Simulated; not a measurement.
# EuZrF4: one candidate of a structure search, part 2 of 2

The task: take a trial cell of EuZrF4 to zero force and stress.

DFT PBE, scalar-relativistic, plane waves, PAW.

## Step 4: Relaxation on the finer mesh

The end of the coarse run is made exact in the group found at a tolerance of 0.06 Å and reduced to its primitive cell.

input.yaml reads:

```yaml
crystal:
  lattice:
    - [0.0, 3.3963157104, 3.3963157104]
    - [3.3963157104, 0.0, 3.3963157104]
    - [3.3963157104, 3.3963157104, 0.0]
  atoms:
    - { symbol: Eu, position: [0.0, 0.0, 0.0], spin: 7.07 }
    - { symbol: Zr, position: [0.75, 0.75, 0.75], spin: -1.11 }
    - { symbol: F, position: [0.3751941029, 0.3751941029, 0.3751941029] }
    - { symbol: F, position: [0.3751941029, 0.8744176912, 0.3751941029] }
    - { symbol: F, position: [0.3751941029, 0.3751941029, 0.8744176912] }
    - { symbol: F, position: [0.8744176912, 0.3751941029, 0.3751941029] }
basis:
  ecutwfc: 420
kpoints:
  mp_grid: { grid: [10, 10, 10] }
hamiltonian:
  xc: pbe
scf:
  occupations: { method: gaussian, width: 0.1 }
output:
  forces: true
  stress: true
  eigenvalues: true
  populations: true
magnetization:
  spin_polarized: true
relax:
  adjacent_minimum: "off"
  f_tol: 0.01
  max_steps: 80
  cell: { stress_tol: 0.05 }
```

The run is started by

```
dft run input.yaml --threads 1 --pin off --max-ram 2560MiB --backend cpu --events-out ev --progress --plain --runs-dir out
```

The log of the run:

```text
Warning: where an SCF of this run starts from atoms to list the orders of its open shells, Eu (site 0, from 0) starts with 6.32 μB on its 4f shell and 0.68 μB on its 5d shell, in the place of the 7.07 μB that the deck gives it: its open shells can hold no more by Hund's first rule. To start from spheres of the given moment, type scf.initial_density.shell_occupations: []
Warning: RAYON_NUM_THREADS=1 ignored (pool sized by the plan → 1); use --threads N
Eu: projections on atomic orbitals take those of the free atom [Kr 4d10] 4f7 5s2 5p6 5d0 6s2, of charge +0.00 (hamiltonian.pseudopotentials.projection_atoms); the dataset's partial waves leave at most 1.0e-3 of an orbital's norm unspanned inside its sphere
Engine: dft, aarch64-unknown-linux-gnu
Pseudopotentials: kind: paw
Pseudopotential: Eu, paw, valence charge 17, recommended cutoff 420 eV (normal), Eu.paw
Pseudopotential: Zr, paw, valence charge 12, recommended cutoff 420 eV (normal), Zr.paw
Pseudopotential: F, paw, valence charge 7, recommended cutoff 420 eV (normal), F.paw
Functional definition: PBE
  parameter kappa = 0.804
  parameter beta = 0.06672455060314922
  exchange = pbe_x(kappa = kappa, mu = beta*pi^2/3)
  correlation = pbe_c(beta = beta)
Crystal: 6 atoms, lattice volume = 78.353 Å³
Basis set: ecut = 420 eV, 1471 PW (Γ), exchange–correlation on 72×72×72 points (8 copies of the dense FFT grid, shifted against one another)
Bands: 40, of which v1, the nominal top of the filled ones, is band 29 counted from 1 (28 counted from 0)
Symmetry: 24 space group operations
Space group: F-43m (ITA 216), of the structure as read, at distance tolerance 4.3e-5 Å
Magnetic group: BNS 216.74 (UNI 1576), of the structure as read, at distance tolerance 4.3e-5 Å
k-points: 47 of 1000 (time reversal used)
Non-local potential: Eu, projectors of the file, l = 0: 3, l = 1: 2, l = 2: 2, l = 3: 3
Non-local potential: Zr, projectors of the file, l = 0: 3, l = 1: 2, l = 2: 2, l = 3: 2
Non-local potential: F, projectors of the file, l = 0: 2, l = 1: 2, l = 2: 1
PAW form: soft (Blöchl's): semilocal exchange-correlation on the pseudo side does not see the compensation charge
PAW one-centre angular grid: Eu, 590 points (default); XC on 64 Gauss nodes
PAW one-centre angular grid: Zr, 590 points (default); XC on 64 Gauss nodes
PAW one-centre angular grid: F, 110 points (default); XC on 64 Gauss nodes
Initial density: superposition of atomic densities (chi_scale 0.1, normalization cell, long waves kept (reshape's long-wave potential 0.02 eV rms))
Starting moments: Σ|m| = 8.18 μB on 2 of 6 sites
Initial wavefunctions: pseudopotential atomic-orbital guess
Functional: x = pbe(κ = 0.804, μ = 0.2195149727645171), c = pbe(β = 0.06672455060314922)
SCF iter   1: F=—  HF=-16184.244624 eV  |F-HF|=—  |Δ(HF+E_count)|=         —  Δρ=8.28e-2 (↑7.76e-2 ↓8.28e-2)  dr2=2.91e1  dr2_m=1.42e-1  M=5.237 μB ∫|m|=7.338 μB  β_m=0.30  ethr=3.10e-3  ⟨swp⟩=5.4  Hψ=13955  notcnv=0
Mixer restart at iter 1: flushing history
preconditioner: auto → Kerker (q_TF=auto, 2.587 Å⁻¹)  [metal: Δε(μ)=0.005 eV  Ē_g=10.371 eV  σ=0.100 eV  W_gap=0.03  n_scr=14 (ndim 8)  ℏωp=28.8 eV  f_vac=0.000  D(μ)=11.92/eV (n_scr^D=180)]
spin=Collinear: Kerker preconditioning applied to the charge; magnetization (m = ρ↑ − ρ↓) channel mixes plain (no charge-response kernel on spin).
SCF iter   2: F=—  HF=-16183.100841 eV  |F-HF|=—  |Δ(HF+E_count)|=    1.14e0  Δρ=3.87e-2 (↑3.30e-2 ↓3.87e-2)  dr2=6.73e0  dr2_m=9.84e-2  M=5.059 μB ∫|m|=7.414 μB  β_m=0.39  ethr=3.10e-3  ⟨swp⟩=3.0  Hψ=8061  notcnv=0  defer=244
SCF iter   3: F=—  HF=-16182.153202 eV  |F-HF|=—  |Δ(HF+E_count)|=   9.48e-1  Δρ=1.94e-2 (↑1.89e-2 ↓1.94e-2)  dr2=1.81e0  dr2_m=6.31e-2  M=5.005 μB ∫|m|=7.529 μB  β_m=0.52  ethr=3.10e-3  ⟨swp⟩=2.9  Hψ=7225  notcnv=0  defer=243
SCF iter   4: F=—  HF=-16181.833007 eV  |F-HF|=—  |Δ(HF+E_count)|=   3.20e-1  Δρ=1.04e-2 (↑1.04e-2 ↓5.87e-3)  dr2=1.35e-1  dr2_m=1.86e-2  M=5.000 μB ∫|m|=7.626 μB  β_m=0.70  ethr=3.10e-3  ⟨swp⟩=2.8  Hψ=6393  notcnv=0  defer=258
SCF iter   5: F=—  HF=-16182.133474 eV  |F-HF|=—  |Δ(HF+E_count)|=         —  Δρ=1.24e-2 (↑1.24e-2 ↓2.39e-3)  dr2=1.52e-1  dr2_m=2.43e-2  M=5.000 μB ∫|m|=7.770 μB  β_m=0.70  ethr=2.37e-4  ⟨swp⟩=2.6  Hψ=7132  notcnv=0  defer=257
Mixer restart at iter 5: flushing history
SCF iter   6: F=—  HF=-16182.249396 eV  |F-HF|=—  |Δ(HF+E_count)|=   1.16e-1  Δρ=2.78e-3 (↑2.78e-3 ↓1.80e-3)  dr2=2.14e-2  dr2_m=6.41e-4  M=5.000 μB ∫|m|=7.778 μB  β_m=0.71  ethr=2.37e-4  ⟨swp⟩=2.7  Hψ=7589  notcnv=0  defer=257
SCF iter   7: F=—  HF=-16182.255177 eV  |F-HF|=—  |Δ(HF+E_count)|=   5.78e-3  Δρ=6.00e-3 (↑6.00e-3 ↓1.15e-3)  dr2=4.67e-2  dr2_m=5.16e-3  M=5.000 μB ∫|m|=7.851 μB  β_m=0.60  ethr=3.75e-5  ⟨swp⟩=2.0  Hψ=6337  notcnv=0  defer=257
SCF iter   8: F=—  HF=-16182.274787 eV  |F-HF|=—  |Δ(HF+E_count)|=   1.96e-2  Δρ=1.04e-3 (↑1.04e-3 ↓7.62e-4)  dr2=3.00e-3  dr2_m=1.86e-4  M=5.000 μB ∫|m|=7.894 μB  β_m=0.87  ethr=3.75e-5  ⟨swp⟩=2.3  Hψ=7235  notcnv=0  defer=264
SCF iter   9: F=—  HF=-16182.274832 eV  |F-HF|=—  |Δ(HF+E_count)|=   4.56e-5  Δρ=4.09e-4 (↑4.09e-4 ↓4.05e-4)  dr2=5.20e-4  dr2_m=7.83e-6  M=5.000 μB ∫|m|=7.895 μB  β_m=0.83  ethr=5.26e-6  ⟨swp⟩=2.5  Hψ=6754  notcnv=0  defer=264
SCF iter  10: F=—  HF=-16182.274765 eV  |F-HF|=—  |Δ(HF+E_count)|=   6.76e-5  Δρ=2.51e-4 (↑2.51e-4 ↓2.27e-4)  dr2=1.06e-4  dr2_m=6.89e-6  M=5.000 μB ∫|m|=7.894 μB  β_m=0.86  ethr=9.12e-7  ⟨swp⟩=2.0  Hψ=5248  notcnv=0  defer=265
SCF iter  11: F=—  HF=-16182.274732 eV  |F-HF|=—  |Δ(HF+E_count)|=   3.24e-5  Δρ=1.53e-4 (↑1.53e-4 ↓3.75e-5)  dr2=1.91e-5  dr2_m=4.11e-6  M=5.000 μB ∫|m|=7.895 μB  β_m=0.86  ethr=1.86e-7  ⟨swp⟩=2.0  Hψ=6359  notcnv=0  defer=265
SCF iter  12: F=—  HF=-16182.274729 eV  |F-HF|=—  |Δ(HF+E_count)|=   3.98e-6  Δρ=5.35e-5 (↑5.35e-5 ↓1.18e-5)  dr2=2.42e-6  dr2_m=5.18e-7  M=5.000 μB ∫|m|=7.894 μB  β_m=0.93  ethr=3.35e-8  ⟨swp⟩=2.0  Hψ=6369  notcnv=0  defer=265
SCF iter  13: F=—  HF=-16182.274730 eV  |F-HF|=—  |Δ(HF+E_count)|=   1.29e-6  Δρ=6.03e-6 (↑6.03e-6 ↓3.81e-6)  dr2=8.29e-8  dr2_m=3.74e-9  M=5.000 μB ∫|m|=7.894 μB  β_m=0.96  ethr=4.25e-9  ⟨swp⟩=2.0  Hψ=6369  notcnv=0  defer=265
SCF iter  14: F=-16182.274730 eV  HF=-16182.274730 eV  |F-HF|=3.02e-8  |Δ(HF+E_count)|=   3.37e-8  Δρ=6.08e-6 (↑6.08e-6 ↓6.73e-7)  dr2=3.17e-8  dr2_m=6.16e-9  M=5.000 μB ∫|m|=7.894 μB  ethr=1.45e-10  ⟨swp⟩=10.6  Hψ=18365  notcnv=0
SCF 1 converged in 14 iterations: F = -16182.274730 eV  dr2 = 3.17e-8
relax step   1: F+E_penalty+E_count = -16182.27472980 eV  Δ(F+E_penalty+E_count) = +0.000e0 eV  max|allowed force component| = 9.784e-4 eV/Å  Δτ_max = 0.0000 Å  P = -0.009 GPa  Ω = 78.353 Å³  (14 SCF iters, dr2 threshold 1.00e-7 eV, accepted)
Initial density: handed on by an earlier stage of this run
Starting moments: Σ|m| = 8.18 μB on 2 of 6 sites; this step starts from the density that it was given
Initial wavefunctions: pseudopotential atomic-orbital guess (no wavefunctions were taken with the density)
iter 1 solved again at ethr=7.26e-9 eV; its pass at ethr=3.10e-3 eV (dr2=4.14e-6 eV) is discarded
SCF iter   1: F=—  HF=-16182.274730 eV  |F-HF|=—  |Δ(HF+E_count)|=         —  Δρ=1.27e-6 (↑1.27e-6 ↓7.46e-7)  dr2=2.67e-9  dr2_m=2.50e-10  M=5.000 μB ∫|m|=7.894 μB  β_m=0.65  ethr=7.26e-9  ⟨swp⟩=3.9  Hψ=28464  notcnv=0
preconditioner: auto → Kerker (q_TF=auto, 2.587 Å⁻¹)  [metal: Δε(μ)=0.006 eV  Ē_g=13.746 eV  σ=0.100 eV  W_gap=0.03  n_scr=14 (ndim 8)  ℏωp=30.5 eV  f_vac=0.000  D(μ)=5.55/eV (n_scr^D=58)]
spin=Collinear: Kerker preconditioning applied to the charge; magnetization (m = ρ↑ − ρ↓) channel mixes plain (no charge-response kernel on spin).
SCF iter   2: F=—  HF=-16182.274730 eV  |F-HF|=—  |Δ(HF+E_count)|=   1.89e-7  Δρ=5.42e-7 (↑5.42e-7 ↓5.32e-7)  dr2=6.31e-10  dr2_m=1.20e-11  M=5.000 μB ∫|m|=7.894 μB  β_m=0.50  ethr=4.69e-12  ⟨swp⟩=3.0  Hψ=7538  notcnv=0
SCF iter   3: F=—  HF=-16182.274730 eV  |F-HF|=—  |Δ(HF+E_count)|=  2.80e-10  Δρ=6.13e-7 (↑6.13e-7 ↓2.82e-7)  dr2=5.56e-10  dr2_m=4.78e-11  M=5.000 μB ∫|m|=7.894 μB  β_m=0.65  ethr=1.11e-12  ⟨swp⟩=2.2  Hψ=5450  notcnv=0
SCF iter   4: F=—  HF=-16182.274730 eV  |F-HF|=—  |Δ(HF+E_count)|=  8.77e-10  Δρ=2.69e-7 (↑2.69e-7 ↓2.00e-7)  dr2=2.08e-10  dr2_m=3.95e-12  M=5.000 μB ∫|m|=7.894 μB  β_m=0.82  ethr=1.00e-12  ⟨swp⟩=2.0  Hψ=6368  notcnv=0
SCF iter   5: F=—  HF=-16182.274730 eV  |F-HF|=—  |Δ(HF+E_count)|=  1.09e-11  Δρ=1.39e-7 (↑1.39e-7 ↓7.66e-8)  dr2=5.97e-11  dr2_m=1.30e-12  M=5.000 μB ∫|m|=7.894 μB  β_m=0.89  ethr=1.00e-12  ⟨swp⟩=1.4  Hψ=3804  notcnv=0
SCF iter   6: F=—  HF=-16182.274730 eV  |F-HF|=—  |Δ(HF+E_count)|=  1.82e-11  Δρ=8.73e-8 (↑8.73e-8 ↓3.16e-8)  dr2=5.10e-12  dr2_m=1.25e-12  M=5.000 μB ∫|m|=7.894 μB  β_m=0.94  ethr=1.00e-12  ⟨swp⟩=1.5  Hψ=3840  notcnv=0
SCF iter   7: F=-16182.274730 eV  HF=-16182.274730 eV  |F-HF|=1.82e-11  |Δ(HF+E_count)|=  1.09e-11  Δρ=1.50e-7 (↑1.50e-7 ↓2.96e-8)  dr2=2.37e-11  dr2_m=3.29e-12  M=5.000 μB ∫|m|=7.894 μB  ethr=1.00e-12  ⟨swp⟩=3.1  Hψ=11298  notcnv=0
SCF 2 converged in 7 iterations: F = -16182.274730 eV  dr2 = 2.37e-11
relax step   2: F+E_penalty+E_count = -16182.27472983 eV  Δ(F+E_penalty+E_count) = -2.795e-8 eV  max|allowed force component| = 9.811e-4 eV/Å  Δτ_max = 0.0000 Å  P = -0.009 GPa  Ω = 78.353 Å³  stress off target by 8.87e-3 GPa  SCF on the basis re-selected at this cell (its energy is not comparable with the rows above)  (7 SCF iters)
basis re-selected at this cell: Δ(F+E_penalty+E_count) = -2.795e-8 eV, ΔP = +0.000 GPa vs the last step (what re-selecting the basis moved, of the pressure what is left beyond the Pulay correction that the steps carried, after the strain that the cell walked since its last selection, with what the two solves' SCF thresholds leave and, on support functions, any second-order correction that the steps lacked; it is no measure of the basis error at this ecutwfc). This SCF's stress stands 8.87e-3 GPa from its target on what of the cell is left free (relax.cell.stress_tol is 5.00e-2 GPa) and its largest allowed force component is 9.81e-4 eV/Å (relax.f_tol is 1.00e-2 eV/Å): within both
SCF converged after 7 iterations
Magnetization: 5.0000 μB (31.0000 up, 26.0000 down)
Absolute magnetization: 7.8941 μB (∫|ρ↑−ρ↓|, with the PAW one-centre terms)
Spin contamination: 1.6507 ħ² per cell (⟨S²⟩ above its minimum at these occupations)
Per-site moments (μB) at R_I (Å): [(6.425302917868192, 1.1617957937684114), (-1.013552722621007, 1.1614678286941575), (-0.005235758639531755, 0.9891043282796987), (-0.0052357586395316, 0.9891043282796987), (-0.00523575863953101, 0.9891043282796987), (-0.005235758639531401, 0.9891043282796987)]
Free energy (F): -16182.274730 eV
Harris-Foulkes:  -16182.274730 eV  (|F-HF|=1.82e-11)
Internal energy: -16182.246959 eV  (E = F + TS)
E sigma→0 (E₀):  -16182.260845 eV
Entropy (-TS):   -0.027770 eV (-4.628 meV/atom)
Fermi energy:    11.695651 eV
--- Per-component energies (eV) ---
  E_band       = -82.982852
  E_kinetic    = 1511.846786
  E_local      = -4000.625145  (includes V_loc(G=0)·N_el)
  E_nonlocal   = 844.766202
  E_hartree    = 1463.037822
  E_xc         = -658.910816
  E_vxc        = -804.069597  (∫ρ·V_xc dr)
  E_paw        = -10140.244351  (= ΣΔE_a)
  E_vpaw       = -560.985031  (= ΣTr[D̂ρ^β])
  E_aug_tail   = 0.008080  (compensation charges beyond the density's cutoff)
  E_ewald      = -5202.125537
  E_smearing   = -0.027770  (= −TS)
  E_closure    = 0.000000  (closes the sum)
  Σ components = -16182.274730   (vs F -16182.274730, Δ=0.00e0)
--- Forces (eV/Å), atoms counted from 1 ---
  atom   1  Eu    -0.00000000    -0.00000000    -0.00000000
  atom   2  Zr    -0.00000000     0.00000000     0.00000000
  atom   3  F     -0.00098112    -0.00098112    -0.00098112
  atom   4  F      0.00098112    -0.00098112     0.00098112
  atom   5  F      0.00098112     0.00098112    -0.00098112
  atom   6  F     -0.00098112     0.00098112     0.00098112
  max |Σ_I F_I| component: 2.02e-16 eV/Å
--- Stress (GPa, compression-positive) ---
       -0.008865      -0.000000       0.000000
       -0.000000      -0.008865      -0.000000
        0.000000      -0.000000      -0.008865
  P = ⅓ Tr σ = -0.0089 GPa (-0.089 kbar)
--- Band table (eV; the first three rows and the last of 94) ---
  k-point 0 ↑: bands = ["-38.1253", "-29.9817", "-16.1078", "-16.1078", "-16.1078", "-11.7107", "-10.3606", "-10.3606", "-10.3606", "-8.7213", "-8.7213", "-8.7213", "5.5907", "5.9031", "5.9031", "5.9375", "5.9375", "5.9375", "8.8132", "8.8132", "8.8132", "10.1061", "10.1061", "10.1061", "10.8921", "11.0239", "11.0239", "11.0239", "11.0260", "11.0260", "11.0260", "12.4243", "12.6540", "12.6540", "12.6540", "13.6717", "13.6717", "16.6312", "16.6312", "16.6312"]
  k-point 1 ↑: bands = ["-38.1251", "-29.9821", "-16.1097", "-16.1085", "-16.1085", "-11.6967", "-10.3948", "-10.3616", "-10.3616", "-8.7204", "-8.7204", "-8.6955", "5.6493", "5.9042", "5.9364", "5.9364", "5.9970", "5.9970", "8.7266", "8.7266", "8.8163", "9.9498", "10.0908", "10.0908", "10.9078", "11.0098", "11.0098", "11.0180", "11.0215", "11.0332", "11.0332", "12.6128", "12.6337", "12.6337", "12.7461", "13.6888", "13.6888", "16.4178", "16.6144", "16.6144"]
  k-point 2 ↑: bands = ["-38.1246", "-29.9833", "-16.1152", "-16.1104", "-16.1104", "-11.6545", "-10.4838", "-10.3646", "-10.3646", "-8.7177", "-8.7177", "-8.6353", "5.7099", "5.9626", "6.0128", "6.0128", "6.1814", "6.1814", "8.4857", "8.4857", "8.8246", "9.5690", "10.0553", "10.0553", "10.9128", "10.9912", "10.9912", "11.0048", "11.0153", "11.0280", "11.0280", "12.6190", "12.6190", "12.6887", "13.2920", "13.6924", "13.6924", "16.0391", "16.5733", "16.5733"]
  k-point 46 ↓: bands = ["-38.8348", "-27.0899", "-16.9798", "-16.9677", "-16.9285", "-11.1507", "-11.0753", "-10.4172", "-10.3571", "-6.6598", "-6.6122", "-6.5090", "6.0711", "6.1373", "6.5976", "6.7508", "7.0756", "7.1475", "7.6644", "7.7082", "8.1954", "8.2333", "9.7194", "9.7226", "11.2359", "11.3052", "11.7650", "12.4170", "12.8643", "13.6405", "15.3685", "15.4742", "15.6518", "15.7298", "15.7446", "15.7764", "15.8093", "15.8305", "16.5966", "18.0861"]
--- Relaxed structure (1 steps of the walk, 1 accepted, 1 SCFs on fresh bases) ---
  F+E_penalty+E_count = -16182.27472983 eV   max|allowed force component| = 9.811e-4 eV/Å   (the final SCF, on the basis selected at the relaxed cell)
  cell:  # Å, volume = 78.3527 Å³
    - [0.0, 3.3963157104, 3.3963157104]
    - [3.3963157104, 0.0, 3.3963157104]
    - [3.3963157104, 3.3963157104, 0.0]
  atoms:
    - { symbol: Eu, position: [-1.8503717076008884e-17, -1.8503717076008884e-17, -1.8503717076008884e-17] }
    - { symbol: Zr, position: [0.75, 0.75, 0.75] }
    - { symbol: F, position: [0.375194102925, 0.375194102925, 0.375194102925] }
    - { symbol: F, position: [0.375194102925, 0.874417691225, 0.375194102925] }
    - { symbol: F, position: [0.375194102925, 0.375194102925, 0.874417691225] }
    - { symbol: F, position: [0.874417691225, 0.375194102925, 0.375194102925] }
--- Löwdin populations: 6 sites ---
  site symbol       q [e]    m [muB]
     0     Eu     16.4782     6.4645
     1     Zr     10.7217    -1.4055
     2      F      7.4096    -0.0072
     3      F      7.4096    -0.0072
     4      F      7.4096    -0.0072
     5      F      7.4096    -0.0072
  spilling = 0.002835 (of n_electrons = 57.000000)
```

It took 2.9 min on 1 thread of Arm Neoverse N1, shared host; peak memory 0.58 GiB.

Relaxation path:

| step | energy from step 1 (eV/cell) | largest force component (eV/Å) | pressure (GPa) | volume (Å³) |
| --- | --- | --- | --- | --- |
| 1 | 0.0000 | 0.0010 | -0.01 | 78.35 |
| 2 | 0.0000 | 0.0010 | -0.01 | 78.35 |

Step 1 is the start. Step 2 repeats the geometry before it on a plane-wave basis chosen anew for that cell, so its energy need not be comparable with the rows above.

Lengths and angles in the start's conventional setting:

|  | before | after | change |
| --- | --- | --- | --- |
| a (Å) | 6.793 | 6.793 | 0.0 % |
| b (Å) | 6.793 | 6.793 | 0.0 % |
| c (Å) | 6.793 | 6.793 | 0.0 % |
| volume (Å³/atom) | 13.06 | 13.06 | 0.0 % |
| shortest distance (Å) | 2.398 | 2.398 | 0.0 % |
| space group (0.01 Å) | F-43m | F-43m | same |

Forces and stress were held to the start's 24 operations: a distortion of lower symmetry was not tested.

Site by site:

```
atom  moment in the atom's sphere (μB)  Löwdin electrons
 Eu1                              6.43             16.48
 Zr2                             -1.01             10.72
  F3                             -0.01              7.41
  F4                             -0.01              7.41
  F5                             -0.01              7.41
  F6                             -0.01              7.41
```

The Löwdin counts miss 0.16 of the 57 electrons, which the atomic orbitals do not span, so they are no charges.

## Step 5: A run with other settings

Edit input.yaml of step 4 so:

```diff
@@ -18,15 +18,11 @@
   xc: pbe
+  hubbard: { sites: [{ species: Zr, l: g, u_eff: 4.0 }] }
 scf:
   occupations: { method: gaussian, width: 0.1 }
+  max_iter: 75
 output:
   forces: true
+  eigenvalues: true
   stress: true
-  eigenvalues: true
-  populations: true
 magnetization:
   spin_polarized: true
-relax:
-  adjacent_minimum: "off"
-  f_tol: 0.01
-  max_steps: 80
-  cell: { stress_tol: 0.05 }
```

The run is started by

```
dft run input.yaml --threads 1 --pin off --max-ram 2560MiB --backend cpu --events-out ev --progress --plain --runs-dir out
```

The log of the run:

```text
Error: YAML parse error: error: line 19 column 12: hamiltonian.hubbard: unknown variant `g`, expected one of `s`, `p`, `d`, `f`
  --> <input>:19:12
   |
17 | hamiltonian:
18 |   xc: pbe
19 |   hubbard: { sites: [{ species: Zr, l: g, u_eff: 4.0 }] }
   |            ^ hamiltonian.hubbard: unknown variant `g`, expected one of `s`, `p`, `d`, `f`
20 | scf:
21 |   occupations: { method: gaussian, width: 0.1 }
   |
```

Wall time 0.03 s (1 thread of Arm Neoverse N1, shared host); peak memory 0.028 GiB.

## Step 6: Diagnosis

The program refused the input before any cycle. Its message: «line 19 column 12: hamiltonian.hubbard: unknown variant `g`, expected one of `s`, `p`, `d`, `f`»

In the input, hamiltonian.hubbard.sites is [{species: Zr, l: g, u_eff: 4.0}]. There is no such shell to put a U on.

What to do: delete hamiltonian.hubbard.sites.

## Step 7: Results

What follows sums up all 2 parts. Changes of volume or cell count from the first structure of part 1.

| quantity | value |
| --- | --- |
| symmetry at the end (tolerance 0.05 Å) | space group F-43m (No. 216) |
| conventional cell | a = 6.793 Å, b = 6.793 Å, c = 6.793 Å, α = 90.00°, β = 90.00°, γ = 90.00° |
| volume | 13.06 Å³/atom |
| energy over the elements (uncorrected; H, N, O, F and Cl as molecules) | -1.60 eV/atom |
| gap on the mesh | none (metal) |
| total moment | 5.00 μB/cell |

The space group F-43m (No. 216) is kept, and the volume per atom shrinks by 23.5 % from the first guess. A negative formation energy is needed for stability but isn't enough; other structures and compounds were not set against it here. No finished test with a distortion of lower symmetry is shown, so the end may be a saddle point. Spin-orbit coupling is left out for Eu. The open f shell has no Hubbard U here, which places its levels poorly. Other magnetic orders were not searched.
